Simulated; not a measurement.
# N: ab initio molecular dynamics

The task, for N: run short molecular dynamics at set temperatures.

Method: DFT PBE+D3(BJ), scalar-relativistic, plane waves, PAW.

## Step 1: The starting structure

The structure is tetragonal, space group P4_2/mnm (No. 136). The conventional cell has a = 4.084 Å, b = 4.084 Å, c = 5.346 Å, α = 90.00°, β = 90.00°, γ = 90.00°. N (site symmetry m2m) is surrounded by 1 N at 1.11 Å.

As a file:

```cif
data_structure
_symmetry_space_group_name_H-M 'P4_2/mnm'
_symmetry_Int_Tables_number 136
_cell_length_a 4.0841
_cell_length_b 4.0841
_cell_length_c 5.3459
_cell_angle_alpha 90.000
_cell_angle_beta 90.000
_cell_angle_gamma 90.000
_cell_volume 89.17
loop_
_atom_site_label
_atom_site_type_symbol
_atom_site_symmetry_multiplicity
_atom_site_Wyckoff_symbol
_atom_site_fract_x
_atom_site_fract_y
_atom_site_fract_z
_atom_site_occupancy
N1 N 4 f 0.90428 0.90428 0.00000 1
```

The structure comes from the Materials Project (structure only).

## Step 2: Probe: one point at the start

The input, input.yaml:

```yaml
crystal:
  lattice:
    - [4.08406197, 0.0, 0.0]
    - [0.0, 4.08406197, 0.0]
    - [0.0, 0.0, 5.34591325]
  atoms:
    - { symbol: "N", position: [0.9042752, 0.9042752, 0.0] }
    - { symbol: "N", position: [0.5957248, 0.4042752, 0.5] }
    - { symbol: "N", position: [0.0957248, 0.0957248, 0.0] }
    - { symbol: "N", position: [0.4042752, 0.5957248, 0.5] }
basis:
  ecutwfc: 420
kpoints:
  mp_grid: { grid: [4, 4, 4] }
hamiltonian:
  xc: pbe
  dispersion: d3bj
scf:
  occupations: { method: gaussian, width: 0.1 }
output:
  forces: true
  stress: true
  eigenvalues: true
```

Command:

```
> dft run input.yaml --threads 4 --pin off --max-ram 5120MiB --backend cpu --events-out ev --progress --plain --runs-dir out
```

Standard output, cut to the lines that bear on the results:

```text
Warning: RAYON_NUM_THREADS=4 ignored (pool sized by the plan → 4); use --threads N
[...]
Pseudopotentials: kind: paw
Pseudopotential: N, paw, valence charge 5, recommended cutoff 420 eV (normal), N.paw
Functional definition: PBE
[...]
Crystal: 4 atoms, lattice volume = 89.167 Å³
Basis set: ecut = 420 eV, 1753 PW (Γ), exchange–correlation on 60×60×72 points (8 copies of the dense FFT grid, shifted against one another)
Bands: 14, of which v1, the nominal top of the filled ones, is band 10 counted from 1 (9 counted from 0)
Symmetry: 16 space group operations
Space group: P42/mnm (ITA 136), of the structure as read, at distance tolerance 4.5e-5 Å
k-points: 18 of 64
[...]
SCF iter   1: F=—  HF=-1536.274413 eV  |F-HF|=—  |Δ(HF+E_count)|=         —  Δρ=4.00e-3  dr2=1.45e-2  ethr=1.77e-3  ⟨swp⟩=4.5  Hψ=1347  notcnv=0
[...]
SCF iter   6: F=-1536.288540 eV  HF=-1536.288540 eV  |F-HF|=8.00e-11  |Δ(HF+E_count)|=   1.54e-8  Δρ=5.09e-7  dr2=1.68e-10  ethr=5.56e-11  ⟨swp⟩=2.0  Hψ=881  notcnv=0
[...]
SCF converged after 6 iterations
Free energy (F): -1536.288540 eV
[...]
E sigma→0 (E₀):  -1536.288540 eV
Fermi energy:    -2.027541 eV
[...]
--- Forces (eV/Å), atoms counted from 1 ---
  atom   1  N      0.40415693     0.40415693     0.00000000
  atom   2  N     -0.40415693     0.40415693     0.00000000
  atom   3  N     -0.40415693    -0.40415693     0.00000000
  atom   4  N      0.40415693    -0.40415693     0.00000000
[...]
--- Stress (GPa, compression-positive) ---
       -1.129583       0.000000       0.000000
        0.000000      -1.129583       0.000000
        0.000000       0.000000       0.003621
  P = ⅓ Tr σ = -0.7518 GPa (-7.518 kbar)
--- Band table (eV; the first three rows and the last of 18) ---
  k-point 0: bands = ["-23.6462", "-23.5813", "-8.8864", "-8.8864", "-7.4274", "-6.8539", "-6.8539", "-6.7583", "-6.4773", "-5.6919", "1.4361", "2.3094", "2.6773", "2.6773"]
[...]
```

It took 0.82 s on 4 threads of Arm Neoverse N1, shared host; peak memory 0.31 GiB.

The cell is taken as given, not relaxed at this level.

## Step 3: The perfect supercell on the trajectory's mesh

The input, input.yaml:

```yaml
crystal:
  lattice:
    - [4.08406197, 4.08406197, -5.34591325]
    - [-4.08406197, 4.08406197, 5.34591325]
    - [4.08406197, -4.08406197, 5.34591325]
  atoms:
    - { symbol: "N", position: [0.9042752, 0.4521376, 0.4521376] }
    - { symbol: "N", position: [0.9042752, 0.9521376, 0.9521376] }
    - { symbol: "N", position: [0.4042752, 0.9521376, 0.4521376] }
    - { symbol: "N", position: [0.4042752, 0.4521376, 0.9521376] }
    - { symbol: "N", position: [0.5, 0.4521376, 0.5478624] }
    - { symbol: "N", position: [0.5, 0.9521376, 0.0478624] }
    - { symbol: "N", position: [0.0, 0.9521376, 0.5478624] }
    - { symbol: "N", position: [0.0, 0.4521376, 0.0478624] }
    - { symbol: "N", position: [0.0957248, 0.0478624, 0.0478624] }
    - { symbol: "N", position: [0.0957248, 0.5478624, 0.5478624] }
    - { symbol: "N", position: [0.5957248, 0.5478624, 0.0478624] }
    - { symbol: "N", position: [0.5957248, 0.0478624, 0.5478624] }
    - { symbol: "N", position: [0.5, 0.5478624, 0.4521376] }
    - { symbol: "N", position: [0.5, 0.0478624, 0.9521376] }
    - { symbol: "N", position: [0.0, 0.0478624, 0.4521376] }
    - { symbol: "N", position: [0.0, 0.5478624, 0.9521376] }
  symmetry: { detect: false }
basis:
  ecutwfc: 420
kpoints:
  mp_grid: { grid: [2, 2, 2], shift: [0.5, 0.5, 0.5] }
hamiltonian:
  xc: pbe
  dispersion: d3bj
scf:
  occupations: { method: gaussian, width: 0.1 }
output:
  forces: true
  stress: true
  eigenvalues: true
```

Command:

```
> dft run input.yaml --threads 4 --pin off --max-ram 5120MiB --backend cpu --events-out ev --progress --plain --runs-dir out
```

Standard output, cut to the lines that bear on the results:

```text
Warning: RAYON_NUM_THREADS=4 ignored (pool sized by the plan → 4); use --threads N
[...]
[... 3 set-up lines as earlier in the session ...]
[...]
Crystal: 16 atoms, lattice volume = 356.670 Å³
Basis set: ecut = 420 eV, 7013 PW (Γ), exchange–correlation on 108×108×108 points (8 copies of the dense FFT grid, shifted against one another)
Bands: 56, of which v1, the nominal top of the filled ones, is band 40 counted from 1 (39 counted from 0)
Symmetry: 1 space group operations
k-points: 4 of 8 (time reversal used)
[...]
SCF iter   1: F=—  HF=-6145.096417 eV  |F-HF|=—  |Δ(HF+E_count)|=         —  Δρ=3.99e-3  dr2=5.80e-2  ethr=1.77e-3  ⟨swp⟩=6.8  Hψ=865  notcnv=0
[...]
SCF iter   8: F=-6145.153367 eV  HF=-6145.153367 eV  |F-HF|=1.70e-9  |Δ(HF+E_count)|=   1.09e-7  Δρ=2.19e-6  dr2=1.34e-8  ethr=1.25e-10  ⟨swp⟩=6.0  Hψ=884  notcnv=0
[...]
SCF converged after 8 iterations
Free energy (F): -6145.153367 eV
[...]
E sigma→0 (E₀):  -6145.153367 eV
Fermi energy:    -1.977960 eV
[...]
--- Forces (eV/Å), atoms counted from 1 ---
  atom   1  N      0.40416401     0.40416068     0.00000069
  atom   2  N      0.40416515     0.40415874    -0.00000387
  atom   3  N      0.40417471     0.40417653    -0.00000275
  atom   4  N      0.40416998     0.40417185    -0.00000107
  atom   5  N     -0.40416965     0.40416974    -0.00000133
  atom   6  N     -0.40418491     0.40417484     0.00000156
  atom   7  N     -0.40416299     0.40416145    -0.00000189
  atom   8  N     -0.40414513     0.40414764    -0.00000067
[...]
--- Stress (GPa, compression-positive) ---
       -1.138064      -0.000002       0.000000
       -0.000002      -1.138063       0.000000
        0.000000       0.000001      -0.005646
  P = ⅓ Tr σ = -0.7606 GPa (-7.606 kbar)
--- Band table (eV) ---
[...]
```

It took 3.6 s on 4 threads of Arm Neoverse N1, shared host; peak memory 0.64 GiB.

## Step 4: Dynamics at 2200 K

50 steps of 2 fs with a Langevin thermostat, velocities drawn for 2200 K, at 1.08 times the reference volume.

input.yaml: that of step 3 with these lines changed.

```diff
@@ -2,5 +2,5 @@
   lattice:
-    - [4.08406197, 4.08406197, -5.34591325]
-    - [-4.08406197, 4.08406197, 5.34591325]
-    - [4.08406197, -4.08406197, 5.34591325]
+    - [4.1901886401, 4.1901886401, -5.4848298423]
+    - [-4.1901886401, 4.1901886401, 5.4848298423]
+    - [4.1901886401, -4.1901886401, 5.4848298423]
   atoms:
@@ -22,3 +22,2 @@
     - { symbol: "N", position: [0.0, 0.5478624, 0.9521376] }
-  symmetry: { detect: false }
 basis:
@@ -31,3 +30,5 @@
 scf:
-  occupations: { method: gaussian, width: 0.1 }
+  occupations: { method: fermi_dirac, width: 0.1896 }
+  lower_state_search: "off"
+  convergence: { dr2_threshold: 1.0e-07 }
 output:
@@ -35,2 +36,9 @@
   stress: true
-  eigenvalues: true
+md:
+  timestep: 2.0
+  n_steps: 50
+  ensemble: nvt_langevin
+  temperature: 2200.0
+  initial_velocities: maxwell_boltzmann
+  seed: 43050
+  friction: 0.02
```

Command:

```
> dft run input.yaml --threads 4 --pin off --max-ram 5120MiB --backend cpu --events-out ev --progress --plain --runs-dir out
```

Standard output, cut to the lines that bear on the results:

```text
Warning: md: disabling space-group detection — thermal motion breaks the input geometry's symmetry, so no spatial operation reduces the k-mesh or symmetrises the density; time reversal is kept, so that k and −k are solved as one point where they differ and the mesh holds both, and exact [...]
Warning: output.stress: scf.convergence.dr2_threshold = 1e-7 eV (the SCF's general default) is looser than the 1.6e-9 eV advised for a printed stress (1e-10 eV for each atom of the cell: 16). What an SCF threshold leaves in a stress goes as its square root, and in the free energy as the [...]
Warning: RAYON_NUM_THREADS=4 ignored (pool sized by the plan → 4); use --threads N
band count auto-derived: 59, from the close of a first SCF at 56 (N_el = 80.0; filled up to band 40; 56 by the electrons, moments and atoms)
[...]
[... 3 set-up lines as earlier in the session ...]
[...]
Crystal: 16 atoms, lattice volume = 385.204 Å³
Basis set: ecut = 420 eV, 7491 PW (Γ), exchange–correlation on 108×108×108 points (8 copies of the dense FFT grid, shifted against one another)
Bands: 56, of which v1, the nominal top of the filled ones, is band 40 counted from 1 (39 counted from 0)
[... 1 set-up line as earlier in the session ...]
k-points: 4 of 8 (time reversal used)
[...]
SCF iter   1: F=—  HF=-6144.549601 eV  |F-HF|=—  |Δ(HF+E_count)|=         —  Δρ=4.20e-3  dr2=7.16e-2  ethr=1.77e-3  ⟨swp⟩=5.8  Hψ=848  notcnv=0
[...]
SCF 1, on 56 bands, converged in 8 iterations: F = -6144.593871 eV; the run's SCF on all bands comes behind
Bands: 59, of which v1, the nominal top of the filled ones, is band 40 counted from 1 (39 counted from 0)
[...]
NSCF: frozen V_eff on 4 k-points
md step     0: t =     0.00 fs  T =  2062.5 K  F+E_penalty+E_count = -6144.59387142 eV  E_kin = 4.265580 eV  P_inst = -4.1084 GPa  (10 SCF iters)
[...]
md step     6: t =    12.00 fs  T =  2444.0 K  F+E_penalty+E_count = -6144.78505593 eV  E_kin = 5.054568 eV  P_inst = 1.7830 GPa  (9 SCF iters)
md step     7: t =    14.00 fs  T =  2381.5 K  F+E_penalty+E_count = -6144.38936962 eV  E_kin = 4.925345 eV  P_inst = -3.6018 GPa  (9 SCF iters)
```

## Step 5: The output, continued: dynamics (nvt_langevin) at 2200 K, volume x 1.08

The log, continued, cut to the lines that bear on the results:

```text
md step     8: t =    16.00 fs  T =  2078.2 K  F+E_penalty+E_count = -6143.69779528 eV  E_kin = 4.298014 eV  P_inst = -5.2387 GPa  (9 SCF iters)
[...]
md step    18: t =    36.00 fs  T =  2104.6 K  F+E_penalty+E_count = -6144.20998737 eV  E_kin = 4.352733 eV  P_inst = 5.1243 GPa  (9 SCF iters)
[...]
md step    28: t =    56.00 fs  T =  1904.5 K  F+E_penalty+E_count = -6143.41167486 eV  E_kin = 3.938840 eV  P_inst = 1.8745 GPa  (9 SCF iters)
[...]
md step    38: t =    76.00 fs  T =  1674.3 K  F+E_penalty+E_count = -6143.19591152 eV  E_kin = 3.462759 eV  P_inst = 2.1071 GPa  (9 SCF iters, 3 dispersion substeps)
[...]
md step    48: t =    96.00 fs  T =  1954.4 K  F+E_penalty+E_count = -6143.59641881 eV  E_kin = 4.042108 eV  P_inst = 2.6261 GPa  (9 SCF iters, 3 dispersion substeps)
[...]
Free energy (F): -6143.559859 eV
[...]
E sigma→0 (E₀):  -6143.559859 eV
Entropy (-TS):   -0.000001 eV (-0.000 meV/atom)
Fermi energy:    -2.125885 eV
[...]
--- Forces (eV/Å), atoms counted from 1 ---
  atom   1  N      0.31699020     2.38332572    -3.35494836
  atom   2  N     -0.17910722     3.33342433    -2.64454828
  atom   3  N     -0.39885293     0.54094940     1.01504539
  atom   4  N      0.03594676     4.60234853    -5.99318992
  atom   5  N      6.48917609    -3.66496553     1.36621697
  atom   6  N      0.93706404     2.90846881    -2.47886396
  atom   7  N      1.44657388     0.87843888    -1.00566629
  atom   8  N     -5.71375501     2.74976762    -3.05089459
[...]
--- Stress (GPa, compression-positive) ---
        0.125746      -0.774198      -0.069959
       -0.774198      -3.011491       4.595167
       -0.069961       4.595168      -4.791337
  P = ⅓ Tr σ = -2.5590 GPa (-25.590 kbar)
--- Band table (eV) ---
[...]
--- MD trajectory: 50 steps, t = 0.0 → 100.0 fs ---
  final state: T = 2009.3 K   F+E_penalty+E_count = -6143.55985944 eV   E_kin = 4.155649 eV
```

Wall time 4.2 min (4 threads of Arm Neoverse N1, shared host); peak memory 0.75 GiB.

## Step 6: The trajectory in numbers

One row in 2; energies are changes from the first frame, and the pressure holds the kinetic part:

```csv
time (fs),T (K),potential (meV/atom),pressure (GPa)
0.0,2062,0.0,-4.1
4.0,1963,40.8,-3.9
8.0,2193,-3.0,5.8
12.0,2444,-11.9,1.8
16.0,2078,56.0,-5.2
20.0,2445,-9.3,1.2
24.0,1890,21.5,5.7
28.0,2060,6.1,-2.4
32.0,1774,33.0,-1.0
36.0,2105,24.0,5.1
40.0,2121,31.2,3.6
44.0,1645,77.3,-2.0
48.0,1659,65.9,1.6
52.0,1748,74.4,6.3
56.0,1904,73.9,1.9
60.0,1997,96.4,-0.1
64.0,1991,86.6,4.2
68.0,1800,96.5,4.1
72.0,1337,106.6,0.0
76.0,1674,87.4,2.1
80.0,1513,93.4,4.9
84.0,1834,83.7,0.8
88.0,2217,96.7,0.2
92.0,1848,81.5,4.3
96.0,1954,62.3,2.6
100.0,2009,64.6,-1.4
```

Frames as positions (Å) and forces (eV/Å):

```xyz
16
Lattice="4.190 4.190 -5.485 -4.190 4.190 5.485 4.190 -4.190 5.485" Properties=species:S:1:pos:R:3:forces:R:3 pbc="T T T" time_fs=66.0 T_K=1832
N     3.872    4.041   -0.017   -0.118   -0.403    2.352
N     3.731    3.581    6.349    2.531   -6.300    2.462
N     0.624    3.481    5.260   -0.563   -5.013   -1.310
N     3.997    0.573    5.986   -4.104   -8.442    5.515
N     2.644    1.946    2.956   -4.090    2.576    1.446
N    -2.106    5.317    2.831   -0.140    0.049    0.262
N    -2.194    1.707    8.770    0.016    3.210   -1.434
N    -1.831    1.883    1.990   -0.106    0.332    0.802
N    -0.737    0.345    0.510   -1.600    6.858   -3.352
N    -0.309    0.059    4.402    0.023    0.470   -2.338
N     0.211    5.554   -0.041    4.513    7.719   -5.989
N     4.827    0.280    0.177   -0.183    5.121    1.928
N     1.716    2.535    3.276    4.407   -2.822   -2.223
N     6.823   -2.204    2.414   -0.448   -0.254    0.634
N     1.993   -1.445    2.841    0.082   -3.194    1.359
N     1.648   -1.469    7.430   -0.220    0.092   -0.116
16
Lattice="4.190 4.190 -5.485 -4.190 4.190 5.485 4.190 -4.190 5.485" Properties=species:S:1:pos:R:3:forces:R:3 pbc="T T T" time_fs=100.0 T_K=2009
N     3.844    3.676   -0.111    0.317    2.383   -3.355
N     3.973    3.618    6.604   -0.179    3.333   -2.645
N     0.733    3.748    5.028   -0.399    0.541    1.015
N     4.721    0.611    6.224    0.036    4.602   -5.993
N     2.285    2.064    2.903    6.489   -3.665    1.366
N    -1.926    5.317    3.398    0.937    2.908   -2.479
N    -2.527    1.707    8.976    1.447    0.878   -1.006
N    -1.828    2.241    2.237   -5.714    2.750   -3.051
N    -0.352    0.275    0.379    0.446   -2.856    2.486
N    -0.168    0.133    4.460   -0.559   -2.221    3.203
N     0.541    5.529   -0.176    0.009   -4.853    5.748
N     4.624    0.352    0.254    0.035   -0.758   -0.443
N     1.380    2.571    2.704   -6.296    3.429   -1.687
N     6.724   -2.235    2.673   -1.273   -3.106    2.713
N     2.551   -2.065    2.963   -1.218   -0.605    0.770
N     1.422   -1.492    7.209    5.922   -2.761    3.357
```

Pair distribution functions g(r) over the second half, up to half the cell's height:

```csv
r (Å),N-N
1.05,7.8
1.15,8.0
1.25,0.0
1.35,0.0
1.45,0.0
1.55,0.0
1.65,0.0
1.75,0.0
1.85,0.0
1.95,0.0
2.05,0.0
2.15,0.0
2.25,0.1
2.35,0.2
2.45,0.5
2.55,0.3
2.65,0.3
2.75,0.4
2.85,0.4
```

(Part 1 of 2 ends here.)
